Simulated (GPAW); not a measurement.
# Si2Ru (Fm-3m) in GPAW: reference runs, part 2 of 2

GPAW 26.7.0. Earlier steps stand in the parts before.

## (4) Equation of state, PBE

File run.py:

```python
from ase.eos import EquationOfState
from ase.io import Trajectory, read
from ase.units import GPa
from gpaw import GPAW, PW

atoms = read('Si2Ru.xyz')

traj = Trajectory('eos.traj', 'w')
volumes, energies = [], []
for x in [0.94, 0.96, 0.98, 1.0, 1.02, 1.04, 1.06]:
    a = atoms.copy()
    a.set_cell(atoms.cell * x**(1 / 3), scale_atoms=True)
    calc = GPAW(mode=PW(600),
                xc='PBE',
                kpts={'size': (8, 8, 8), 'gamma': True},
                occupations={'name': 'fermi-dirac', 'width': 0.05},
                nbands=24,
                convergence={'density': 1e-05, 'energy': 1e-05},
                maxiter=150,
                txt=f'eos-{x:.2f}.txt')
    a.calc = calc
    energies.append(a.get_potential_energy(force_consistent=True))
    volumes.append(a.get_volume())
    p = -a.get_stress()[:3].mean() / GPa
    calc.write(f'eos-{x:.2f}.gpw')
    traj.write(a)
    print(f'{x:.2f} {volumes[-1]:10.4f} A^3 {energies[-1]:14.6f} eV {p:9.3f} GPa', flush=True)

v0, e0, B = EquationOfState(volumes, energies, eos='birchmurnaghan').fit()
print(f'V0 = {v0:.4f} A^3, E0 = {e0:.6f} eV, B0 = {B / GPa:.2f} GPa')
```

File Si2Ru.xyz:

```xyz
3
Lattice="0.0000000000 2.8412940000 2.8412940000 2.8412940000 0.0000000000 2.8412940000 2.8412940000 2.8412940000 0.0000000000" Properties=species:S:1:pos:R:3 pbc="T T T"
Ru     0.0000000000      0.0000000000      0.0000000000
Si     4.2619410000      4.2619410000      4.2619410000
Si     1.4206470000      1.4206470000      1.4206470000
```

Potentials or basis: GPAW PAW data sets (gpaw-data 1.2.1), pw.

Command:

```console
$ OMP_NUM_THREADS=1 python run.py
```

Standard output:

```text
__  _  _
 | _ |_)|_||  |
 |__||  | ||/\| - 26.7.0

Input parameters:
  mode=PW(ecut=600.0),
  convergence={'density': 1e-05, 'energy': 1e-05},
  kpts=MonkhorstPack(size=(8, 8, 8), gamma=True),
  maxiter=150,
  nbands=24,
  occupations=Occupations(name='fermi-dirac', width=0.05),
  xc=XC(name='PBE')

Diagonalizing LCAO Hamiltonian
Converting LCAO to pw mode

                    Si

           Si

       Ru

Atoms  # Å, Bohr magnetons
|   | symbol |        x |        y |        z |    initial magnetic moments |
|---|--------|----------|----------|----------|-----------------------------|
| 0 |     Ru | 0.000000 | 0.000000 | 0.000000 | ( 0.0000,  0.0000,  0.0000) |
| 1 |     Si | 4.174938 | 4.174938 | 4.174938 | ( 0.0000,  0.0000,  0.0000) |
| 2 |     Si | 1.391646 | 1.391646 | 1.391646 | ( 0.0000,  0.0000,  0.0000) |

Unit cell  # Å
| periodic |        x |        y |        z |  lengths |    angles |
|----------|----------|----------|----------|----------|-----------|
|      yes | 0.000000 | 2.783292 | 2.783292 | 3.936169 | 60.000000 |
|      yes | 2.783292 | 0.000000 | 2.783292 | 3.936169 | 60.000000 |
|      yes | 2.783292 | 2.783292 | 0.000000 | 3.936169 | 60.000000 |

Number of symmetries: 48
Symmetry operations  # r_c * U_cc + t_c -> r_c
|    | kind |            matrix            |
|----|------|------------------------------|
|  0 |  σ   |  1, 0, 0,  1, 0,-1,  1,-1, 0 |
|  1 |  C2  |  1, 0, 0,  1,-1, 0,  1, 0,-1 |
|  2 |  E   |  1, 0, 0,  0, 1, 0,  0, 0, 1 |
|  3 |  σ   |  1, 0, 0,  0, 0, 1,  0, 1, 0 |
|  4 |  C4  |  1, 0,-1,  1, 0, 0,  1,-1, 0 |
|  5 |  S6  |  1, 0,-1,  1,-1, 0,  1, 0, 0 |
|  6 |  σ   |  1, 0,-1,  0, 1,-1,  0, 0,-1 |
|  7 |  C3  |  1, 0,-1,  0, 0,-1,  0, 1,-1 |
|  8 |  S6  |  1,-1, 0,  1, 0, 0,  1, 0,-1 |
|  9 |  C4  |  1,-1, 0,  1, 0,-1,  1, 0, 0 |
| 10 |  C3  |  1,-1, 0,  0,-1, 1,  0,-1, 0 |
| 11 |  σ   |  1,-1, 0,  0,-1, 0,  0,-1, 1 |
| 12 |  σ   |  0, 1, 0,  1, 0, 0,  0, 0, 1 |
| 13 |  C4  |  0, 1, 0,  0, 1,-1, -1, 1, 0 |
| 14 |  C3  |  0, 1, 0,  0, 0, 1,  1, 0, 0 |
| 15 |  S6  |  0, 1, 0, -1, 1, 0,  0, 1,-1 |
| 16 |  C2  |  0, 1,-1,  1, 0,-1,  0, 0,-1 |
| 17 |  σ   |  0, 1,-1,  0, 1, 0, -1, 1, 0 |
| 18 |  S4  |  0, 1,-1,  0, 0,-1,  1, 0,-1 |
| 19 |  C4  |  0, 1,-1, -1, 1, 0,  0, 1, 0 |
| 20 |  C3  |  0, 0, 1,  1, 0, 0,  0, 1, 0 |
| 21 |  σ   |  0, 0, 1,  0, 1, 0,  1, 0, 0 |
| 22 |  S6  |  0, 0, 1,  0,-1, 1, -1, 0, 1 |
| 23 |  C4  |  0, 0, 1, -1, 0, 1,  0,-1, 1 |
| 24 |  S4  |  0, 0,-1,  1, 0,-1,  0, 1,-1 |
| 25 |  C3  |  0, 0,-1,  0, 1,-1,  1, 0,-1 |
[... 86 lines left out ...]
    |   4s |  2.000 |     -76.316 |    1.281 |
    |   5s |  1.000 |      -4.236 |    1.281 |
    |   4p |  6.000 |     -46.423 |    1.286 |
    |   5p |  0.000 |      -0.913 |    1.286 |
    |   4d |  7.000 |      -5.203 |    1.254 |
    |    d |        |      22.008 |    1.254 |

    Using partial waves for Ru as LCAO basis

  Si:
    name:    Silicon
    Z:       14.0
    valence: 4
    core:    10
    charge:  0.0  # [|e|]
    compensation charges:
      type: gauss
      rc: 0.33  # [Å]
      lmax: 2
    cutoffs:
      filter: 1.86  # [Å]
      core: 2.06  # [Å]
    projectors
    | kind |    occ | energy [eV] | rcut [Å] |
    |------|--------|-------------|----------|
    |   3s |  2.000 |     -10.812 |    1.058 |
    |   3p |  2.000 |      -4.081 |    1.058 |
    |    s |        |      16.399 |    1.058 |
    |    p |        |      23.130 |    1.058 |
    |    d |        |       0.000 |    1.058 |

    Using partial waves for Si as LCAO basis

Reference energy: -139017.813483  # eV

eigensolver:
  PPCG
  Converge bands: occupied
  niter=2

density mixing:
  MSR1-Mixer
  Pratt-step length: 0.05
  Maximum mixing coefficient: 0.75
  Old densities: 10
  SVD Regularization: 0.005
  Good broyden scale: 1.0
  Trust region scale: 1.0
  Backstep threshold: 4.0
  History deletion threshold: 6.0
  Fourier metric: weight=20.0, sigma=0.015

occupation numbers:
  Fermi-Dirac:
    width: 0.0500  # eV

poisson solver:
  ecut: 4800.0  # eV

xc functional:
  name: PBE with 2 nearest neighbor stencil

convergence criteria:
[... 6 lines left out ...]
|iter     | |      energy | eigst |  dens |
|---------|-|-------------|-------|-------|
|iter:   1| |  -21.234741 | +0.48 |       |
|iter:   2| |  -21.115448 | -2.28 | -1.07 |
|iter:   3| |  -20.842687 | -2.14 | -1.11 |
|iter:   4| |  -20.827451 | -3.22 | -1.47 |
|iter:   5| |  -20.822200 | -3.36 | -1.85 |
|iter:   6| |  -20.822333 | -4.78 | -2.60 |
|iter:   7| |  -20.822360c| -5.65 | -3.21 |
|iter:   8| |  -20.822360c| -7.84c| -4.16 |
|iter:   9| |  -20.822360c| -8.44c| -4.57 |
|iter:  10| |  -20.822360c| -9.02c| -5.63c|

Converged in 10 steps
Energy contributions relative to reference atoms: (reference = -139017.813483)

Energy contributions:
  Kinetic:          20.403771
  Coulomb:         -18.101391
  Zero:             -0.240115
  External:          0.000000
  Xc:              -22.876574
  Entropy:          -0.016104
  Spinorbit:         0.000000
  ----------------------------
  Free energy:     -20.830412
  Extrapolated:    -20.822360

dipole moment: (-19.359248, -19.359248, -19.359248)  # |e|*Ang

Fermi level: 10.094
Eigenvalues  # (at kpt = [0.000, 0.000, 0.000])
| band index |      eig [eV] | occ [0-2] |
|------------|---------------|-----------|
|          0 |       -62.165 |     2.000 |
|        ... |               |           |
|          3 |       -32.310 |     2.000 |
|          4 |        -2.428 |     2.000 |
|          5 |         4.794 |     2.000 |
|          6 |         4.794 |     2.000 |
|          7 |         4.794 |     2.000 |
|          8 |         7.648 |     2.000 |
[... 8 lines left out ...]
|         17 |        15.647 |     0.000 |
|         18 |        15.647 |     0.000 |
|        ... |               |           |
|         23 |        25.914 |     0.000 |

No gap
No difference between direct/indirect transitions

Stress tensor  # eV/Ang^3
|         x |         y |         z |
|-----------|-----------|-----------|
| -0.077219 | -0.000000 |  0.000000 |
| -0.000000 | -0.077219 |  0.000000 |
|  0.000000 |  0.000000 | -0.077219 |

# Writing to eos-0.94.gpw (mode='')
```

Wall time 2 min (1 thread of Intel Xeon at 2.60GHz (Ice Lake), shared host); peak memory 0.3 GiB.

Results:

| Item | Value |
| --- | --- |
| Equilibrium volume | 15.32 Å³/atom |
| Bulk modulus | 164 GPa |
| Pressure derivative of the bulk modulus | 6.0 |

Energy against volume, from the lowest point:
```
volume (Å³/atom)  energy (meV/atom)
          14.374              34.29
          14.680              14.92
          14.986               3.80
          15.292               0.00
          15.598               2.57
          15.903              10.52
          16.209              23.34
```

## (5) Summary

```tsv
task	cell	gap on the mesh (eV)	pressure (GPa)
single point	as given	none	0.1
single point	atoms moved at random, drawn with an rms of 0.05 Å	none	0.5
equation of state	as given	-	-
```

Alike in all rows: level PBE; potentials or basis GPAW PAW data sets (gpaw-data 1.2.1), pw; no spin polarisation; k mesh 8 × 8 × 8; cutoff (eV) 600; smearing fermi-dirac 0.05 eV.

Absolute energies hang on the potentials; compare differences alone.
